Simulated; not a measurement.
# CsNdBr4: what a guessed cell relaxes into, part 3 of 3

Aim: relax a trial structure of CsNdBr4 and see where it ends.

DFT PBE, scalar-relativistic, plane waves, PAW; 4f electrons in the core of a trivalent norm-conserving potential.

### 4 Relaxation repeated from the relaxed cell

input.yaml reads:

```yaml
crystal:
  lattice:
    - [0.0, 4.6402431869, 4.6402431869]
    - [4.6402431869, 0.0, 4.6402431869]
    - [4.6402431869, 4.6402431869, 0.0]
  atoms:
    - { symbol: Cs, position: [0.75, 0.75, 0.75] }
    - { symbol: Nd, position: [0.0, 0.0, 0.0] }
    - { symbol: Br, position: [0.8754895104, 0.3748368299, 0.3748368299] }
    - { symbol: Br, position: [0.3748368299, 0.3748368299, 0.3748368299] }
    - { symbol: Br, position: [0.3748368299, 0.8754895104, 0.3748368299] }
    - { symbol: Br, position: [0.3748368299, 0.3748368299, 0.8754895104] }
basis:
  ecutwfc: 660
kpoints:
  mp_grid: { grid: [8, 8, 8] }
hamiltonian:
  xc: pbe
  pseudopotentials:
    kind: paw
    paw: { Nd: "pseudopotentials/pbe/nc/lanthanide_3plus/Nd.nc.paw" }
scf:
  occupations: { method: gaussian, width: 0.1 }
output:
  forces: true
  stress: true
  eigenvalues: true
  write_density: true
  write_potential: true
  elf: true
  volumetric_format: npy
relax:
  adjacent_minimum: "off"
  f_tol: 0.01
  max_steps: 80
  cell: { stress_tol: 0.05 }
```

Command:

```bash
> dft run input.yaml --threads 1 --pin off --max-ram 2560MiB --backend cpu --events-out ev --progress --plain --runs-dir out
```

What it wrote:

```text
Warning: RAYON_NUM_THREADS=1 ignored (pool sized by the plan → 1); use --threads N
Nd: read from a norm-conserving record beside PAW files; such a site has no one-centre terms, and under a hybrid no exact exchange with its core (scaled_semilocal), whatever hamiltonian.pseudopotentials.frozen_core_exchange says
Engine: dft, aarch64-unknown-linux-gnu
Pseudopotentials: kind: paw
Pseudopotential: Cs, paw, valence charge 9, recommended cutoff 420 eV (normal), Cs.paw
Pseudopotential: Nd, nc, valence charge 11, recommended cutoff 653.07327 eV (normal), <dir>
Pseudopotential: Br, paw, valence charge 7, recommended cutoff 420 eV (normal), Br.paw
Functional definition: PBE
  parameter kappa = 0.804
  parameter beta = 0.06672455060314922
  exchange = pbe_x(kappa = kappa, mu = beta*pi^2/3)
  correlation = pbe_c(beta = beta)
Crystal: 6 atoms, lattice volume = 199.826 Å³
Basis set: ecut = 660 eV, 7727 PW (Γ), exchange–correlation on 120×120×120 points (8 copies of the dense FFT grid, shifted against one another)
Bands: 30, of which v1, the nominal top of the filled ones, is band 24 counted from 1 (23 counted from 0)
Symmetry: 24 space group operations
Space group: F-43m (ITA 216), of the structure as read, at distance tolerance 5.8e-5 Å
k-points: 29 of 512 (time reversal used)
Non-local potential: Cs, projectors of the file, l = 0: 3, l = 1: 2, l = 2: 2, l = 3: 2
Non-local potential: Nd, projectors of the file, l = 0: 2, l = 1: 2, l = 2: 2, l = 3: 1
Non-local potential: Br, projectors of the file, l = 0: 2, l = 1: 2, l = 2: 2
PAW form: soft (Blöchl's): semilocal exchange-correlation on the pseudo side does not see the compensation charge
PAW one-centre angular grid: Cs, 194 points (default); XC on 64 Gauss nodes
PAW one-centre angular grid: Br, 110 points (default); XC on 64 Gauss nodes
Initial density: superposition of atomic densities (chi_scale 0.1, normalization cell, long waves kept (reshape's long-wave potential 0.00 eV rms))
Initial wavefunctions: pseudopotential atomic-orbital guess
Functional: x = pbe(κ = 0.804, μ = 0.2195149727645171), c = pbe(β = 0.06672455060314922)
SCF iter   1: F=—  HF=-17851.263775 eV  |F-HF|=—  |Δ(HF+E_count)|=         —  Δρ=9.07e-2  dr2=6.93e1  ethr=3.10e-3  ⟨swp⟩=7.4  Hψ=3969  notcnv=0
preconditioner: auto → Kerker (q_TF=auto, 2.151 Å⁻¹)  [metal: Δε(μ)=0.007 eV  Ē_g=6.293 eV  σ=0.100 eV  W_gap=0.04  n_scr=26 (ndim 8)  ℏωp=16.2 eV  f_vac=0.000  D(μ)=14.24/eV (n_scr^D=168)]
SCF iter   2: F=—  HF=-17847.744448 eV  |F-HF|=—  |Δ(HF+E_count)|=    3.52e0  Δρ=2.56e-2  dr2=4.03e0  ethr=3.10e-3  ⟨swp⟩=4.8  Hψ=2277  notcnv=0  defer=3
preconditioner: auto → Resta (q_TF=auto, 2.151 Å⁻¹)  ε∞=5.3  [insulator: Δε(μ)=0.179 eV  Ē_g=7.785 eV  σ=0.100 eV  W_gap=0.71  n_scr=26 (ndim 8)  ℏωp=16.2 eV  f_vac=0.000  D(μ)=0.06/eV (n_scr^D=0)  ε∞_Penn≈5.3]
SCF iter   3: F=—  HF=-17847.073001 eV  |F-HF|=—  |Δ(HF+E_count)|=   6.71e-1  Δρ=1.83e-2  dr2=2.28e0  ethr=3.10e-3  ⟨swp⟩=3.0  Hψ=1259  notcnv=0  defer=38
SCF iter   4: F=—  HF=-17846.759850 eV  |F-HF|=—  |Δ(HF+E_count)|=   3.13e-1  Δρ=2.75e-2  dr2=6.12e0  ethr=3.10e-3  ⟨swp⟩=3.4  Hψ=2173  notcnv=0  defer=29  recentre
SCF iter   5: F=—  HF=-17846.685913 eV  |F-HF|=—  |Δ(HF+E_count)|=   7.39e-2  Δρ=1.20e-2  dr2=1.12e0  ethr=3.10e-3  ⟨swp⟩=3.1  Hψ=1492  notcnv=0  defer=17
SCF iter   6: F=—  HF=-17846.549387 eV  |F-HF|=—  |Δ(HF+E_count)|=   1.37e-1  Δρ=7.73e-3  dr2=4.80e-1  ethr=2.33e-3  ⟨swp⟩=1.8  Hψ=1031  notcnv=0  defer=15
SCF iter   7: F=—  HF=-17846.504883 eV  |F-HF|=—  |Δ(HF+E_count)|=   4.45e-2  Δρ=4.29e-3  dr2=1.54e-1  ethr=1.00e-3  ⟨swp⟩=2.0  Hψ=931  notcnv=0  defer=19
SCF iter   8: F=—  HF=-17846.492802 eV  |F-HF|=—  |Δ(HF+E_count)|=   1.21e-2  Δρ=1.84e-3  dr2=2.76e-2  ethr=3.22e-4  ⟨swp⟩=1.1  Hψ=871  notcnv=0  defer=19
SCF iter   9: F=—  HF=-17846.490121 eV  |F-HF|=—  |Δ(HF+E_count)|=   2.68e-3  Δρ=1.46e-4  dr2=1.40e-4  ethr=5.75e-5  ⟨swp⟩=1.8  Hψ=1054  notcnv=0  defer=19
SCF iter  10: F=—  HF=-17846.490084 eV  |F-HF|=—  |Δ(HF+E_count)|=   3.66e-5  Δρ=3.03e-4  dr2=7.69e-4  ethr=2.91e-7  ⟨swp⟩=2.1  Hψ=1443  notcnv=0  defer=19
SCF iter  11: F=—  HF=-17846.490030 eV  |F-HF|=—  |Δ(HF+E_count)|=   5.45e-5  Δρ=2.60e-5  dr2=2.25e-6  ethr=2.91e-7  ⟨swp⟩=1.8  Hψ=983  notcnv=0  defer=19
SCF iter  12: F=—  HF=-17846.489986 eV  |F-HF|=—  |Δ(HF+E_count)|=   4.36e-5  Δρ=1.04e-5  dr2=1.82e-7  ethr=4.68e-9  ⟨swp⟩=2.0  Hψ=1426  notcnv=0  defer=19
SCF iter  13: F=—  HF=-17846.489986 eV  |F-HF|=—  |Δ(HF+E_count)|=   2.20e-8  Δρ=7.52e-6  dr2=3.31e-7  ethr=2.08e-10  ⟨swp⟩=14.3  Hψ=7274  notcnv=0
SCF iter  14: F=-17846.489986 eV  HF=-17846.489986 eV  |F-HF|=7.64e-9  |Δ(HF+E_count)|=   2.82e-8  Δρ=1.13e-6  dr2=8.65e-9  ethr=2.08e-10  ⟨swp⟩=8.0  Hψ=6341  notcnv=0
SCF 1 converged in 14 iterations: F = -17846.489986 eV  dr2 = 8.65e-9
relax step   1: F+E_penalty+E_count = -17846.48998629 eV  Δ(F+E_penalty+E_count) = +0.000e0 eV  max|allowed force component| = 1.992e-3 eV/Å  Δτ_max = 0.0000 Å  P = +0.001 GPa  Ω = 199.826 Å³  (14 SCF iters, dr2 threshold 1.00e-7 eV, accepted)
Initial density: handed on by an earlier stage of this run
Initial wavefunctions: pseudopotential atomic-orbital guess (no wavefunctions were taken with the density)
iter 1 solved again at ethr=1.09e-6 eV; its pass at ethr=3.10e-3 eV (dr2=5.24e-4 eV) is discarded
SCF iter   1: F=—  HF=-17846.490027 eV  |F-HF|=—  |Δ(HF+E_count)|=         —  Δρ=2.47e-6  dr2=1.10e-8  ethr=1.09e-6  ⟨swp⟩=3.8  Hψ=6663  notcnv=0
eigensolver tolerance schedule: the retry pair's looser diagonalisation over-reported the residual by 47495.40 of it (diagonalisation noise at an unbounded share of the residual, at the tolerance the schedule requests for it); recorded, not acted on — ethr = c·dr2/N_el stays at c = 1.0e-1
preconditioner: auto → Kerker (q_TF=auto, 2.151 Å⁻¹)  [metal: Δε(μ)=0.010 eV  Ē_g=6.652 eV  σ=0.100 eV  W_gap=0.06  n_scr=26 (ndim 8)  ℏωp=16.2 eV  f_vac=0.000  D(μ)=5.48/eV (n_scr^D=26)]
SCF iter   2: F=—  HF=-17846.489986 eV  |F-HF|=—  |Δ(HF+E_count)|=   4.06e-5  Δρ=1.34e-6  dr2=2.19e-9  ethr=2.30e-11  ⟨swp⟩=5.0  Hψ=3185  notcnv=0
SCF iter   3: F=—  HF=-17846.489986 eV  |F-HF|=—  |Δ(HF+E_count)|=  3.86e-10  Δρ=9.28e-7  dr2=1.15e-9  ethr=4.56e-12  ⟨swp⟩=1.0  Hψ=871  notcnv=0
SCF iter   4: F=—  HF=-17846.489986 eV  |F-HF|=—  |Δ(HF+E_count)|=  3.24e-10  Δρ=4.06e-7  dr2=3.12e-10  ethr=2.40e-12  ⟨swp⟩=2.0  Hψ=1419  notcnv=0
SCF iter   5: F=-17846.489986 eV  HF=-17846.489986 eV  |F-HF|=3.27e-11  |Δ(HF+E_count)|=  4.73e-11  Δρ=7.70e-8  dr2=3.76e-11  ethr=1.00e-12  ⟨swp⟩=5.4  Hψ=5107  notcnv=0
SCF 2 converged in 5 iterations: F = -17846.489986 eV  dr2 = 3.76e-11
relax step   2: F+E_penalty+E_count = -17846.48998630 eV  Δ(F+E_penalty+E_count) = -6.894e-9 eV  max|allowed force component| = 1.994e-3 eV/Å  Δτ_max = 0.0000 Å  P = +0.001 GPa  Ω = 199.826 Å³  stress off target by 1.04e-3 GPa  SCF on the basis re-selected at this cell (its energy is not comparable with the rows above)  (5 SCF iters)
basis re-selected at this cell: Δ(F+E_penalty+E_count) = -6.894e-9 eV, ΔP = +0.000 GPa vs the last step (what re-selecting the basis moved, of the pressure what is left beyond the Pulay correction that the steps carried, after the strain that the cell walked since its last selection, with what the two solves' SCF thresholds leave and, on support functions, any second-order correction that the steps lacked; it is no measure of the basis error at this ecutwfc). This SCF's stress stands 1.04e-3 GPa from its target on what of the cell is left free (relax.cell.stress_tol is 5.00e-2 GPa) and its largest allowed force component is 1.99e-3 eV/Å (relax.f_tol is 1.00e-2 eV/Å): within both
SCF converged after 5 iterations
Free energy (F): -17846.489986 eV
Harris-Foulkes:  -17846.489986 eV  (|F-HF|=3.27e-11)
Internal energy: -17846.462611 eV  (E = F + TS)
E sigma→0 (E₀):  -17846.476299 eV
Entropy (-TS):   -0.027375 eV (-4.563 meV/atom)
Fermi energy:    6.338778 eV
--- Per-component energies (eV) ---
  E_band       = -184.959281
  E_kinetic    = 910.192574
  E_local      = -1433.212009  (includes V_loc(G=0)·N_el)
  E_nonlocal   = 363.541685
  E_hartree    = 379.082748
  E_xc         = -1483.027162
  E_vxc        = -715.811487  (∫ρ·V_xc dr)
  E_paw        = -14053.945835  (= ΣΔE_a)
  E_vpaw       = -67.835554  (= ΣTr[D̂ρ^β])
  E_aug_tail   = 0.000000  (compensation charges beyond the density's cutoff)
  E_ewald      = -2529.094614
  E_smearing   = -0.027375  (= −TS)
  E_closure    = 0.000000  (closes the sum)
  Σ components = -17846.489986   (vs F -17846.489986, Δ=0.00e0)
--- Forces (eV/Å), atoms counted from 1 ---
  atom   1  Cs    -0.00000000     0.00000000     0.00000000
  atom   2  Nd     0.00000000    -0.00000000     0.00000000
  atom   3  Br    -0.00199440     0.00199440     0.00199440
  atom   4  Br    -0.00199440    -0.00199440    -0.00199440
  atom   5  Br     0.00199440    -0.00199440     0.00199440
  atom   6  Br     0.00199440     0.00199440    -0.00199440
  max |Σ_I F_I| component: 3.69e-17 eV/Å
--- Stress (GPa, compression-positive) ---
        0.001040       0.000000      -0.000000
        0.000000       0.001040       0.000000
       -0.000000       0.000000       0.001040
  P = ⅓ Tr σ = 0.0010 GPa (0.010 kbar)
--- Band table (eV; the first three rows and the last of 29) ---
  k-point 0: bands = ["-34.8713", "-16.0967", "-15.7500", "-15.7500", "-15.7500", "-8.7962", "-7.6427", "-7.6427", "-7.6427", "-3.0105", "-3.0105", "-3.0105", "1.4749", "2.3114", "2.3114", "2.3114", "2.5821", "2.5821", "5.3089", "5.3089", "5.3089", "6.1647", "6.4214", "6.4214", "6.4214", "6.7172", "6.7172", "6.7172", "7.3124", "7.3124"]
  k-point 1: bands = ["-34.8713", "-16.0982", "-15.7500", "-15.7500", "-15.7483", "-8.7702", "-7.6847", "-7.6440", "-7.6440", "-3.0115", "-3.0115", "-2.9981", "1.5687", "2.2883", "2.3526", "2.3526", "2.6472", "2.6472", "5.1331", "5.1331", "5.3120", "5.9654", "6.3827", "6.3827", "6.5414", "6.7382", "6.7462", "6.7462", "7.2949", "7.2949"]
  k-point 2: bands = ["-34.8713", "-16.1019", "-15.7501", "-15.7501", "-15.7445", "-8.6985", "-7.7943", "-7.6472", "-7.6472", "-3.0139", "-3.0139", "-2.9712", "1.7678", "2.3428", "2.4519", "2.4519", "2.8428", "2.8428", "4.7066", "4.7066", "5.3195", "5.3665", "6.2979", "6.2979", "6.5662", "6.7994", "6.7994", "7.0648", "7.2297", "7.2297"]
  k-point 28: bands = ["-34.8713", "-16.1099", "-15.7516", "-15.7508", "-15.7341", "-8.2904", "-8.2807", "-7.6674", "-7.6533", "-3.0087", "-2.9921", "-2.9383", "2.4925", "2.6454", "2.6633", "2.7666", "3.4469", "3.5368", "3.7688", "3.8696", "4.5618", "4.6564", "5.7485", "5.7944", "6.5385", "6.6218", "6.7444", "6.7653", "7.0980", "7.8471"]
--- Relaxed structure (1 steps of the walk, 1 accepted, 1 SCFs on fresh bases) ---
  F+E_penalty+E_count = -17846.48998630 eV   max|allowed force component| = 1.994e-3 eV/Å   (the final SCF, on the basis selected at the relaxed cell)
  cell:  # Å, volume = 199.8261 Å³
    - [0.0, 4.6402431869, 4.6402431869]
    - [4.6402431869, 0.0, 4.6402431869]
    - [4.6402431869, 4.6402431869, 0.0]
  atoms:
    - { symbol: Cs, position: [0.7499999999999999, 0.7499999999999999, 0.7499999999999999] }
    - { symbol: Nd, position: [0.0, 0.0, 0.0] }
    - { symbol: Br, position: [0.8754895103750002, 0.374836829875, 0.3748368298749999] }
    - { symbol: Br, position: [0.374836829875, 0.374836829875, 0.374836829875] }
    - { symbol: Br, position: [0.374836829875, 0.8754895103750002, 0.3748368298749999] }
    - { symbol: Br, position: [0.374836829875, 0.374836829875, 0.8754895103750002] }
```

It took 96 s on 1 thread of Arm Neoverse V1, shared host; peak memory 0.66 GiB.

Step by step:

| step | energy from step 1 (eV/cell) | largest force component (eV/Å) | pressure (GPa) | volume (Å³) |
| --- | --- | --- | --- | --- |
| 1 | 0.0000 | 0.0020 | 0.00 | 199.83 |
| 2 | 0.0000 | 0.0020 | 0.00 | 199.83 |

Step 1 is the start. Step 2 repeats the geometry before it on a plane-wave basis chosen anew for that cell, so its energy need not be comparable with the rows above.

Lengths and angles in the start's conventional setting:

|  | before | after | change |
| --- | --- | --- | --- |
| a (Å) | 9.280 | 9.280 | 0.0 % |
| b (Å) | 9.280 | 9.280 | 0.0 % |
| c (Å) | 9.280 | 9.280 | 0.0 % |
| volume (Å³/atom) | 33.30 | 33.30 | 0.0 % |
| shortest distance (Å) | 3.277 | 3.277 | 0.0 % |
| space group (0.01 Å) | F-43m | F-43m | same |

The run keeps the 24 symmetry operations of the start, so it could not have lowered the symmetry.

The maps below are laid out on this run's own conventional cell (a, b, c = 9.280, 9.280, 9.280 Å).

Density in a lattice plane of the grid's cell (edges 9.28 and 9.28 Å, at 0.125 of the third edge), which holds Br.

Ten even steps from '0' (0.03 e/Å³) to '9' (1.11 e/Å³):
```
110000148984100000000001
000000288388200000000000
000000288388200000000000
000000148984100012221000
012321012321000013331000
148984100000000012221000
288388200000000000000000
288388200000000000000000
148984100001110000000000
012221000002320000012221
100000000001110000148984
200000000000000000288388
200000000000000000288388
100012221000000000148984
000013331000012321012321
000012221000148984100000
000000000000288388200000
000000000000288388200000
110000000000148984100001
320000012221012221000002
```
Columns run along the first of these edges and rows up along the second, over one cell in 24 and 20 even steps from the bottom left corner. Atoms in the plane (fractional): Br at (0.37, 0.87), Br at (0.87, 0.37), Br at (0.13, 0.63), Br at (0.63, 0.13).

ELF in the same plane.

Values, 12 rows by 12 columns:
```
0.18 0.06 0.11 0.77 0.51 0.57 0.70 0.04 0.03 0.03 0.02 0.05
0.06 0.11 0.06 0.68 0.57 0.51 0.74 0.03 0.21 0.59 0.36 0.02
0.40 0.77 0.69 0.12 0.68 0.77 0.40 0.03 0.59 0.82 0.59 0.03
0.74 0.51 0.57 0.69 0.06 0.11 0.06 0.02 0.36 0.59 0.21 0.03
0.70 0.57 0.51 0.77 0.11 0.06 0.17 0.05 0.02 0.03 0.03 0.04
0.08 0.70 0.74 0.40 0.06 0.18 0.53 0.17 0.06 0.40 0.74 0.70
0.70 0.04 0.03 0.03 0.02 0.05 0.18 0.06 0.11 0.77 0.51 0.57
0.74 0.03 0.21 0.59 0.36 0.02 0.06 0.11 0.06 0.68 0.57 0.51
0.40 0.03 0.59 0.82 0.59 0.03 0.40 0.77 0.69 0.12 0.68 0.77
0.06 0.02 0.36 0.59 0.21 0.03 0.74 0.51 0.57 0.69 0.06 0.11
0.17 0.05 0.02 0.03 0.03 0.04 0.70 0.57 0.51 0.77 0.11 0.06
0.53 0.17 0.06 0.40 0.74 0.70 0.08 0.70 0.74 0.40 0.06 0.18
```
Columns run along the first of these edges and rows up along the second, over one cell in 12 and 12 even steps from the bottom left corner. Atoms in the plane (fractional): Br at (0.37, 0.87), Br at (0.87, 0.37), Br at (0.13, 0.63), Br at (0.63, 0.13).

Both are smooth fields of the valence electrons: close to the nuclei they are not physical.

The highest ELF values outside the cores: 0.91 in the shell around Br, 0.9 Å from Br.

### 5 Summary of results

This closing draws on all 3 parts. Changes of volume or cell count from the first structure of part 1.

| quantity | value |
| --- | --- |
| symmetry at the end (tolerance 0.05 Å) | space group F-43m (No. 216) |
| conventional cell | a = 9.280 Å, b = 9.280 Å, c = 9.280 Å, α = 90.00°, β = 90.00°, γ = 90.00° |
| volume | 33.30 Å³/atom |
| energy over the elements | -0.50 eV/atom |
| gap on the mesh | none (metal) |

What this shows: The space group F-43m (No. 216) is kept, and the volume per atom shrinks by 9.0 % from the first guess. It lies below the elements, which doesn't yet make it stable: competing phases were not computed in this session. No finished test with a distortion of lower symmetry is shown, so the end may be a saddle point. The runs treat Nd without spin-orbit coupling. The lanthanide's 4f electrons sit in the core of its potential, so it is trivalent by construction and shows no f bands or moments.
